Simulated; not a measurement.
# HfPt: stress in a strained cell

Aim: deform HfPt (equal xy, yz and zx engineering shear strains of +2 %) and compute stress, forces and field gradients with LAPW, PAW and all-electron datasets made for the crystal.

Program: an electronic-structure code. Level of theory: DFT PBEsol, scalar-relativistic. These are calculated values, not measurements.

**1. The structure to begin with**

Symmetry: Pm-3m, No. 221, cubic system. Conventional cell: a = 3.230 Å, b = 3.230 Å, c = 3.230 Å, α = 90.00°, β = 90.00°, γ = 90.00°. Hf (site symmetry m-3m) has 8 Pt at 2.80 Å as nearest neighbours. Pt (site symmetry m-3m) has 8 Hf at 2.80 Å as nearest neighbours.

As a file:

```cif
data_structure
_symmetry_space_group_name_H-M 'Pm-3m'
_symmetry_Int_Tables_number 221
_cell_length_a 3.2300
_cell_length_b 3.2300
_cell_length_c 3.2300
_cell_angle_alpha 90.000
_cell_angle_beta 90.000
_cell_angle_gamma 90.000
_cell_volume 33.70
loop_
_atom_site_label
_atom_site_type_symbol
_atom_site_symmetry_multiplicity
_atom_site_Wyckoff_symbol
_atom_site_fract_x
_atom_site_fract_y
_atom_site_fract_z
_atom_site_occupancy
Hf1 Hf 1 a 0.00000 0.00000 0.00000 1
Pt1 Pt 1 b 0.50000 0.50000 0.50000 1
```

The file gives the conventional cell by its symmetry; the runs use the cell typed in the input.

Atoms are numbered in the order of the input: Hf1, Pt2.

**2. After the deformation**

Space group Pm-3m before, R-3m after.

**3. Full-potential LAPW**

Input file input.yaml:

```yaml
crystal:
  lattice:
    - [3.23, 0.0323, 0.0323]
    - [0.0323, 3.23, 0.0323]
    - [0.0323, 0.0323, 3.23]
  atoms:
    - { symbol: Hf, position: [0.0, 0.0, 0.0] }
    - { symbol: Pt, position: [0.5, 0.5, 0.5] }
kpoints:
  mp_grid: { grid: [11, 11, 11] }
  band_path:
    path:
      - [0.0, 0.0, 0.0]
      - [0.5, 0.5, 0.5]
      - [0.5193194925, 0.4806805075, 0.5]
      - [0.5, -0.4806805075, 0.4806805075]
      - [0.5, 0.0, 0.0]
      - [0.0, 0.0, 0.0]
      - [0.4903402537, -0.4903402537, 0.0]
      - [0.5096597463, 0.0, 0.4903402537]
      - [0.5, 0.0, 0.5]
    npoints: 5
scf:
  occupations: { method: fermi_dirac, width: 0.03 }
hamiltonian:
  xc: pbesol
  pseudopotentials: { kind: all_electron, lapw: { basis_error: 0.001 } }
output:
  forces: true
  stress: true
  eigenvalues: true
```

On the command line:

```sh
> dft run input.yaml --threads 1 --pin off --max-ram 3072MiB --backend cpu --events-out ev --progress --plain --runs-dir out
```

Output (excerpt; [...] marks lines left out):

```text
LAPW: plane waves up to 8.559 Å⁻¹, error target 1.0e-3 eV per atom; small_component_spin mean_spin; Hf in spheres of 1.411 Å, 42 of its electrons in bands, Dirac shells []; Pt in spheres of 1.368 Å, 42 of its electrons in bands, Dirac shells []
[...]
Pseudopotentials: kind: all_electron
Pseudopotential: Hf, LAPW, valence charge 42, Koelling and Harmon's equation, gaussian nucleus
Pseudopotential: Pt, LAPW, valence charge 42, Koelling and Harmon's equation, gaussian nucleus
Functional definition: PBEsol
[...]
Crystal: 2 atoms, lattice volume = 33.688 Å³
Basis set: ecut = 279.12044408126724 eV, 353 PW (Γ), exchange–correlation at level 2
Bands: 51, of which v1, the nominal top of the filled ones, is band 42 counted from 1 (41 counted from 0)
Symmetry: 12 space group operations
Space group: R-3m (ITA 166), of the structure as read, at distance tolerance 3.2e-5 Å
k-points: 146 of 1331
[...]
SCF iter   1: F=—  HF=-910947.680858 eV  |F-HF|=—  |Δ(HF+E_count)|=         —  Δρ=4.19e-2  dr2=5.60e-1  ethr=6.66e-4  ⟨swp⟩=2.6  Hψ=45030  notcnv=0
[...]
the basis was enlarged: its passes take 116.5 KiB over the memory plan, 1 of 1 planned eigensolver slots
[...]
SCF iter  12: F=-910946.878102 eV  HF=-910946.878102 eV  |F-HF|=2.58e-8  |Δ(HF+E_count)|=   1.65e-8  Δρ=5.18e-6  dr2=1.02e-8  ethr=1.75e-10  ⟨swp⟩=2.0  Hψ=21919  notcnv=0
[...]
NSCF: frozen V_eff on 41 k-points
SCF converged after 12 iterations
Free energy (F): -910946.878102 eV
[...]
E sigma→0 (E₀):  -910946.875173 eV
Entropy (-TS):   -0.005859 eV (-2.930 meV/atom)
Fermi energy:    26.969999 eV
[...]
--- Forces (eV/Å), atoms counted from 1 ---
  atom   1  Hf    -0.00000000    -0.00000000     0.00000000
  atom   2  Pt     0.00000000    -0.00000000     0.00000000
[...]
--- Stress (GPa, compression-positive) ---
       13.330524      -1.105929      -1.105929
       -1.105929      13.330524      -1.105929
       -1.105929      -1.105929      13.330524
  P = ⅓ Tr σ = 13.3305 GPa (133.305 kbar)
--- Band table (eV; the first three rows and the last of 146) ---
[...]
```

Wall time 83 s (1 thread of Intel Xeon Platinum 8488C (Sapphire Rapids), shared host); peak memory 0.78 GiB.

This run gives: pressure 13.33 GPa; no gap.

**4. PAW on the default files**

Input file input.yaml:

```yaml
crystal:
  lattice:
    - [3.23, 0.0323, 0.0323]
    - [0.0323, 3.23, 0.0323]
    - [0.0323, 0.0323, 3.23]
  atoms:
    - { symbol: Hf, position: [0.0, 0.0, 0.0] }
    - { symbol: Pt, position: [0.5, 0.5, 0.5] }
kpoints:
  mp_grid: { grid: [11, 11, 11] }
scf:
  occupations: { method: fermi_dirac, width: 0.03 }
hamiltonian:
  xc: pbesol
  pseudopotentials: { kind: paw }
output:
  forces: true
  stress: true
  eigenvalues: true
  efg: { contact_densities: true }
```

On the command line:

```sh
> dft run input.yaml --threads 1 --pin off --max-ram 3072MiB --backend cpu --events-out ev --progress --plain --runs-dir out
```

Output (excerpt; [...] marks lines left out):

```text
Hf, Pt: output.efg is read without spin–orbit coupling, which moves field gradients at and beside such atoms by some per cent and up to a factor of two; PAW files take it under magnetization.noncollinear and magnetization.spin_orbit
[...]
Pseudopotentials: kind: paw
Pseudopotential: Hf, paw, valence charge 26, recommended cutoff 420 eV (normal)
Pseudopotential: Pt, paw, valence charge 18, recommended cutoff 420 eV (normal)
[... 1 set-up line as earlier in the session ...]
[...]
Crystal: 2 atoms, lattice volume = 33.688 Å³
Basis set: ecut = 420 eV, 655 PW (Γ), exchange–correlation on 48×48×48 points (8 copies of the dense FFT grid, shifted against one another)
Bands: 27, of which v1, the nominal top of the filled ones, is band 22 counted from 1 (21 counted from 0)
[... 2 set-up lines as earlier in the session ...]
k-points: 146 of 1331
[...]
Free energy (F): -27983.643567 eV
[...]
E sigma→0 (E₀):  -27983.640632 eV
Entropy (-TS):   -0.005870 eV (-2.935 meV/atom)
Fermi energy:    24.295047 eV
[...]
--- Forces (eV/Å), atoms counted from 1 ---
  atom   1  Hf    -0.00000000    -0.00000000    -0.00000000
  atom   2  Pt     0.00000000     0.00000000    -0.00000000
[...]
--- Stress (GPa, compression-positive) ---
       13.310895      -1.109204      -1.109204
       -1.109204      13.310895      -1.109204
       -1.109204      -1.109204      13.310895
  P = ⅓ Tr σ = 13.3109 GPa (133.109 kbar)
--- PAW observables at the nuclei: V_zz in 10²¹ V/m², potentials from the cell's mean, atoms counted from 1 ---
  atom   1  Hf V_zz =    +0.406183   η = 0.0000   by run symmetry: allowed
            electrostatic potential = -14190.047713 V   contact ρ = 7519121.588672 e/Å³
  atom   2  Pt V_zz =    -3.534994   η = 0.0000   by run symmetry: allowed
            electrostatic potential = -16126.932798 V   contact ρ = 12069633.891691 e/Å³
--- Band table (eV; the first three rows and the last of 146) ---
[... band rows left out ...]
[...]
```

Wall time 6.7 s (1 thread of Intel Xeon Platinum 8488C (Sapphire Rapids), shared host); peak memory 0.53 GiB.

This run gives: pressure 13.31 GPa; no gap; Vzz Hf1 0.41 (η = 0.00), Pt2 -3.53 (η = 0.00) (10²¹ V/m²).

**5. All-electron PAW on datasets made for the crystal**

input.yaml: that of step 4 with these lines changed.

```diff
@@ -14,3 +14,3 @@
   xc: pbesol
-  pseudopotentials: { kind: paw }
+  pseudopotentials: { kind: all_electron, datasets: crystal }
 output:
```

On the command line:

```sh
> dft run input.yaml --threads 1 --pin off --max-ram 3072MiB --backend cpu --events-out ev --progress --plain --runs-dir out
```

Output (excerpt; [...] marks lines left out):

```text
[...]
band count auto-derived: 24 (N_el = 36.0; filled up to band 18; 22 by the electrons, moments and atoms)
Hf, Pt: output.efg is read without spin–orbit coupling, which moves field gradients at and beside such atoms by some per cent and up to a factor of two; PAW files take it under magnetization.noncollinear and magnetization.spin_orbit
[...]
[... 1 set-up line as earlier in the session ...]
Pseudopotential: Hf, paw, valence charge 26, recommended cutoff 400 eV (normal), Koelling and Harmon's equation, gaussian nucleus
Pseudopotential: Pt, paw, valence charge 18, recommended cutoff 400 eV (normal), Koelling and Harmon's equation, gaussian nucleus
[... 1 set-up line as earlier in the session ...]
[...]
Crystal: 2 atoms, lattice volume = 33.688 Å³
Basis set: ecut = 400 eV, 619 PW (Γ), exchange–correlation on 48×48×48 points (8 copies of the dense FFT grid, shifted against one another)
[...]
--- Forces (eV/Å), atoms counted from 1 ---
  atom   1  Hf    -0.00000000    -0.00000000    -0.00000000
  atom   2  Pt     0.00000000     0.00000000    -0.00000000
[...]
--- Stress (GPa, compression-positive) ---
       13.333580      -1.106210      -1.106210
       -1.106210      13.333580      -1.106210
       -1.106210      -1.106210      13.333580
  P = ⅓ Tr σ = 13.3336 GPa (133.336 kbar)
  It holds what live shells' own plane waves past their cutoff add
--- PAW observables at the nuclei: V_zz in 10²¹ V/m², potentials from the cell's mean, atoms counted from 1 ---
  atom   1  Hf V_zz =    +0.452895   η = 0.0000   by run symmetry: allowed
            electrostatic potential = -14187.341167 V   contact ρ = 7515608.726599 e/Å³
  atom   2  Pt V_zz =    -3.582312   η = 0.0000   by run symmetry: allowed
            electrostatic potential = -16124.027198 V   contact ρ = 12062499.408829 e/Å³
--- Band table (eV; the first three rows and the last of 146) ---
[... band rows left out ...]
[...]
```

Run time: 61 s. Hardware: 1 thread of Intel Xeon Platinum 8488C (Sapphire Rapids), shared host; peak memory 1.3 GiB.

In short: pressure 13.33 GPa; no gap; Vzz Hf1 0.45 (η = 0.00), Pt2 -3.58 (η = 0.00) (10²¹ V/m²).

**6. Side by side**

Stress (GPa, compression positive):

| method | xx | yy | zz | yz | xz | xy |
| --- | --- | --- | --- | --- | --- | --- |
| LAPW | 13.33 | 13.33 | 13.33 | -1.11 | -1.11 | -1.11 |
| PAW | 13.31 | 13.31 | 13.31 | -1.11 | -1.11 | -1.11 |
| crystal datasets | 13.33 | 13.33 | 13.33 | -1.11 | -1.11 | -1.11 |

```
          method  pressure (GPa)  Vzz Hf1 (10²¹ V/m²)  Vzz Pt2 (10²¹ V/m²)  SCF cycles, all passes
            LAPW           13.33                    –                    –                      12
             PAW           13.31                 0.41                -3.53                       7
crystal datasets           13.33                 0.45                -3.58                      11
```

**7. Summary of results**

| quantity | value |
| --- | --- |
| pressure | LAPW 13.33, PAW 13.31, crystal datasets 13.33 GPa |
| largest shear or deviatoric stress (LAPW) | 1.11 GPa |

What this shows: The largest part of the stress beyond the pressure is 1.11 GPa in size; the atoms are carried along and not relaxed. No run of the undeformed cell stands beside it, so the pressure holds what the given cell had before the change. PAW: stress within 0.02 GPa of LAPW. Crystal datasets: stress within 0.01 GPa of LAPW. Spin-orbit coupling is left out, though the cell holds Pt; in elements this heavy it can shift bands and gaps by tenths of an eV.
